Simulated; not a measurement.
# W2 (quintet): from Hartree-Fock to the top rungs, def2-SVP

How much of the correlation energy of W2 (quintet) does each wave-function method recover here?

Computed with an electronic-structure code, Gaussian basis. Level: def2-SVP, core rule «outside noble gas», up to 8 orbitals frozen.

The runs, in order: UHF; CCSD(T) on ROHF; CCSD(T) on UHF; CISD; CCSDT(Q) on ROHF; CCSDT(Q) on UHF; CASSCF and MRCISD+Q, 12 electrons in 12 orbitals; CASSCF and MRCISD+Q(relaxed), 12 electrons in 12 orbitals; CASSCF and NEVPT2, 12 electrons in 12 orbitals.

5 further runs of the same task are left out: 5 set aside as unsound or not needed.

### Step 1. The geometry

The geometry is a PBE0/def2-TZVP stationary point (not a proven minimum) of the parent state, kept for this charge and spin. No spin-orbit coupling is included. Elements past krypton take def2 core potentials.

2 atoms, charge 0, spin multiplicity 5.

Atoms are counted from 1 here; the program's logs count them from 0.

Bond lengths: W1–W2 2.279 Å.

As a file:

```xyz
2
W2
W     0.0000    0.0000    0.0000
W     0.0000    0.0000    2.2786
```

In the tables R marks a restricted open-shell determinant and U an unrestricted one; 'valence' is the active space of 12 electrons in 12 orbitals; energies count from the table's Hartree-Fock row.

### Step 2. UHF

Contents of in.yaml:

```yaml
crystal:
  periodic: [false, false, false]
  atoms:
    - {symbol: W, position_ang: [0.000000, 0.000000, 0.000000]}
    - {symbol: W, position_ang: [0.000000, 0.000000, 2.278600]}
basis:
  gaussian: {orbitals: def2-SVP}
magnetization: {spin_polarized: true, initial_magnetization: 4}
hamiltonian: {xc: hf}
output: {orbitals: {seedname: orbitals}}
```

The run is started by

```bash
dft run in.yaml --threads 1 --pin off --events-out ev --progress --plain --max-ram 2560MiB --backend cpu
```

The log of the run, shortened:

```text
Functional definition: HF
  name "HF"
  cite "Fock, Z. Phys. 61, 126 (1930) doi:10.1007/BF01340294"
  parent pbe
[...]
634 factors; integrals over basis functions are off by at most 9.1e-4 eV
[...]
mean field -3607.80043554 eV, -132.5842205513 hartree, gradient 1.8e-5 eV, S^2 8.185039; 17 other end points of the search recorded, 0 dependent functions left out
reference -3607.80043554 eV, -132.5842205513 hartree; 16, 12 occupied and 48, 52 virtual orbitals, 634 factors
Total energy: -3607.80043554 eV, -132.5842205513 hartree
```

It took 11 s on 1 thread of AMD EPYC 7R13, shared host.

From the report: ⟨S²⟩ of the determinant 8.185 (pure quintet: 6.00). The determinant is far from a pure spin state, so its energy mixes those of several spin states (harmless only where they are near-degenerate, as at dissociation).

### Step 3. CCSD(T) on ROHF

Contents of in.yaml:

```yaml
crystal:
  periodic: [false, false, false]
  atoms:
    - {symbol: W, position_ang: [0.000000, 0.000000, 0.000000]}
    - {symbol: W, position_ang: [0.000000, 0.000000, 2.278600]}
basis:
  gaussian: {orbitals: def2-SVP}
magnetization: {spin_polarized: false, initial_magnetization: 4}
correlation: {method: ccsd_t, electrons: outside_noble_gas}
```

Launched as before.

The log of the run, shortened:

```text
Functional definition: HF
  name "HF"
  cite "Fock, Z. Phys. 61, 126 (1930) doi:10.1007/BF01340294"
  parent pbe
[...]
634 factors; integrals over basis functions are off by at most 9.1e-4 eV
[...]
mean field -3605.90067435 eV, -132.5144056153 hartree, gradient 1.4e-6 eV, S^2 6.000000; 56 other end points of the search recorded, 0 dependent functions left out
[...]
determinant -3605.90067435 eV, -132.5144056153 hartree, with singles and doubles -3615.25939575 eV, -132.8583322829 hartree
determinant -3605.13064561 eV, -132.4861075807 hartree, with singles and doubles -3613.99016698 eV, -132.8116889861 hartree
determinant -3605.09463154 eV, -132.4847840882 hartree, with singles and doubles -3613.62414799 eV, -132.7982380363 hartree
determinant -3604.91203085 eV, -132.4780736364 hartree, with singles and doubles -3614.73764859 eV, -132.8391584283 hartree
[...]
determinant -3604.91203085 eV, -132.4780736364 hartree, with singles and doubles -3614.86568017 eV, -132.8438635023 hartree
determinant -3604.89770656 eV, -132.4775472286 hartree, with singles and doubles -3615.23013650 eV, -132.8572570254 hartree
[...]
unrestricted determinant -3607.80043554 eV, -132.5842205513 hartree, S^2 8.1850
8 core orbitals not correlated: weight in the atoms' cores, before any rotation towards them, 0.998 or more for the frozen orbitals, at most 0.001 for the correlated occupied ones
reference -3604.89770656 eV, -132.4775472286 hartree; 8, 4 occupied and 48, 52 virtual orbitals, 634 factors
second order -14.50291083 eV of doubles, -0.07020348 eV of singles
cycle   1  -8.69186295 eV  change     3.6e0 eV  update   3.0e-1
[...]
cycle  17  -10.33242874 eV  change    1.2e-6 eV  update   2.4e-6
perturbative correction -1.03626774 eV, -0.0380821371 hartree
WARN: the results are in doubt because among natural orbitals full CI differs from the method by -0.222 eV
Total energy: -3616.26640304 eV, -132.8953391183 hartree
In doubt: among natural orbitals full CI differs from the method by -0.222 eV
```

It took 74 s on 1 thread of AMD EPYC 7R13, shared host; peak memory 0.29 GiB.

From the report: correlation -11.3687 eV; T1 0.047; largest double amplitude 0.09. The program marks this result as in doubt; its last lines say why.

### Step 4. CCSD(T) on UHF

in.yaml: that of step 3 with these lines changed.

```diff
@@ -7,3 +7,3 @@
   gaussian: {orbitals: def2-SVP}
-magnetization: {spin_polarized: false, initial_magnetization: 4}
+magnetization: {spin_polarized: true, initial_magnetization: 4}
 correlation: {method: ccsd_t, electrons: outside_noble_gas}
```

Same command.

The log of the run, shortened:

```text
Functional definition: HF
  name "HF"
  cite "Fock, Z. Phys. 61, 126 (1930) doi:10.1007/BF01340294"
  parent pbe
[...]
634 factors; integrals over basis functions are off by at most 9.1e-4 eV
[...]
mean field -3607.80043554 eV, -132.5842205513 hartree, gradient 2.5e-6 eV, S^2 8.185040; 44 other end points of the search recorded, 0 dependent functions left out
determinant -3607.80043554 eV, -132.5842205513 hartree, with singles and doubles -3615.30208352 eV, -132.8599010296 hartree
determinant -3607.59285485 eV, -132.5765921015 hartree, with singles and doubles -3615.36543098 eV, -132.8622290059 hartree
determinant -3607.18680913 eV, -132.5616701965 hartree, with singles and doubles -3614.29327029 eV, -132.8228278271 hartree
determinant -3606.73555177 eV, -132.5450867942 hartree, with singles and doubles -3613.50641479 eV, -132.7939114208 hartree
[...]
determinant -3605.18962448 eV, -132.4882750142 hartree, with singles and doubles -3615.32785730 eV, -132.8608481984 hartree
determinant -3605.12800005 eV, -132.4860103584 hartree, with singles and doubles -3615.32889918 eV, -132.8608864869 hartree
8 core orbitals not correlated: weight in the atoms' cores, before any rotation towards them, 0.998 or more for the frozen orbitals, at most 0.001 for the correlated occupied ones
reference -3605.12800005 eV, -132.4860103584 hartree; 8, 4 occupied and 48, 52 virtual orbitals, 634 factors
second order -14.10435768 eV of doubles, -0.00000000 eV of singles
cycle   1  -8.65684071 eV  change     3.2e0 eV  update   2.9e-1
[...]
cycle  17  -10.20089822 eV  change    5.8e-7 eV  update   2.0e-6
perturbative correction -0.98786712 eV, -0.0363034472 hartree
WARN: the results are in doubt because among natural orbitals full CI differs from the method by -0.223 eV
Total energy: -3616.31676540 eV, -132.8971899008 hartree
In doubt: among natural orbitals full CI differs from the method by -0.223 eV
```

It took 80 s on 1 thread of AMD EPYC 7R13, shared host; peak memory 0.27 GiB.

From the report: ⟨S²⟩ of the determinant 6.045 (pure quintet: 6.00); correlation -11.1888 eV; T1 0.052; largest double amplitude 0.09. The program marks this result as in doubt; its last lines say why.

### Step 5. CISD

Contents of in.yaml:

```yaml
crystal:
  periodic: [false, false, false]
  atoms:
    - {symbol: W, position_ang: [0.000000, 0.000000, 0.000000]}
    - {symbol: W, position_ang: [0.000000, 0.000000, 2.278600]}
basis:
  gaussian: {orbitals: def2-SVP}
magnetization: {spin_polarized: false, initial_magnetization: 4}
correlation: {active_space: {ras: {orbitals: [4, 4, 48], electrons: 12, max_holes: 2, max_particles: 2}, fixed_orbitals: true}}
```

Same command.

The log of the run, shortened:

```text
Functional definition: HF
  name "HF"
  cite "Fock, Z. Phys. 61, 126 (1930) doi:10.1007/BF01340294"
  parent pbe
[...]
634 factors; integrals over basis functions are off by at most 9.1e-4 eV
[...]
mean field -3605.90067435 eV, -132.5144056153 hartree, gradient 1.4e-6 eV, S^2 6.000000; 24 other end points of the search recorded, 0 dependent functions left out
reference -3605.90067435 eV, -132.5144056153 hartree; 16, 12 occupied and 48, 52 virtual orbitals, 634 factors
state -3613.75683899 eV, -132.8031143404 hartree
Total energy: -3613.75683899 eV, -132.8031143404 hartree
```

It took 59 s on 1 thread of AMD EPYC 7R13, shared host.

From the report: 247,845 determinants.

### Step 6. CCSDT(Q) on ROHF

in.yaml: that of step 5 with these lines changed.

```diff
@@ -8,2 +8,2 @@
 magnetization: {spin_polarized: false, initial_magnetization: 4}
-correlation: {active_space: {ras: {orbitals: [4, 4, 48], electrons: 12, max_holes: 2, max_particles: 2}, fixed_orbitals: true}}
+correlation: {method: ccsdt_q, electrons: outside_noble_gas}
```

The run is started by

```bash
dft run in.yaml --threads 2 --pin off --events-out ev --progress --plain --max-ram 15360MiB --backend cuda --devices 0, --max-vram 18GiB
```

The log of the run, shortened:

```text
Functional definition: HF
  name "HF"
  cite "Fock, Z. Phys. 61, 126 (1930) doi:10.1007/BF01340294"
  parent pbe
[...]
1182 factors; integrals over basis functions are off by at most 2.2e-7 eV
[...]
mean field -3605.90074184 eV, -132.5144080954 hartree, gradient 9.2e-6 eV, S^2 6.000000; 46 other end points of the search recorded, 0 dependent functions left out
[...]
determinant -3605.90074184 eV, -132.5144080954 hartree, with singles and doubles -3615.25943817 eV, -132.8583338418 hartree
determinant -3605.13070561 eV, -132.4861097860 hartree, with singles and doubles -3613.99021255 eV, -132.8116906608 hartree
determinant -3605.05454987 eV, -132.4833111139 hartree, with singles and doubles -3613.60477593 eV, -132.7975261262 hartree
determinant -3604.91209875 eV, -132.4780761320 hartree, with singles and doubles -3614.73768990 eV, -132.8391599465 hartree
[...]
determinant -3604.91209875 eV, -132.4780761320 hartree, with singles and doubles -3614.86571011 eV, -132.8438646027 hartree
determinant -3604.89777531 eV, -132.4775497552 hartree, with singles and doubles -3615.23018053 eV, -132.8572586433 hartree
unrestricted determinant -3607.80048982 eV, -132.5842225457 hartree, S^2 8.1850
8 core orbitals not correlated: weight in the atoms' cores, before any rotation towards them, 0.998 or more for the frozen orbitals, at most 0.001 for the correlated occupied ones
reference -3604.89777531 eV, -132.4775497552 hartree; 8, 4 occupied and 48, 52 virtual orbitals, 1182 factors
second order -14.50291849 eV of doubles, -0.07020328 eV of singles
cycle   1  -8.69183724 eV  change     3.6e0 eV  update   3.2e-1
[...]
cycle  31  -11.26461844 eV  change    4.3e-7 eV  update   5.6e-7
perturbative correction -0.51708231 eV, -0.0190024245 hartree
WARN: these amplitudes may be one of several solutions (largest doubles amplitude 0.12, level shift 2.72 eV)
Total energy: -3616.67947606 eV, -132.9105192719 hartree
```

Run time: 36 s. Hardware: 1 × H100 (card shared with other runs) with 2 threads of AMD EPYC 7R13, shared host; peak host memory 0.87 GiB.

From the report: correlation -11.7817 eV; T1 0.042; largest double amplitude 0.12. The report flags that the cluster equations may have other roots.

(Part 1 of 2 ends here.)
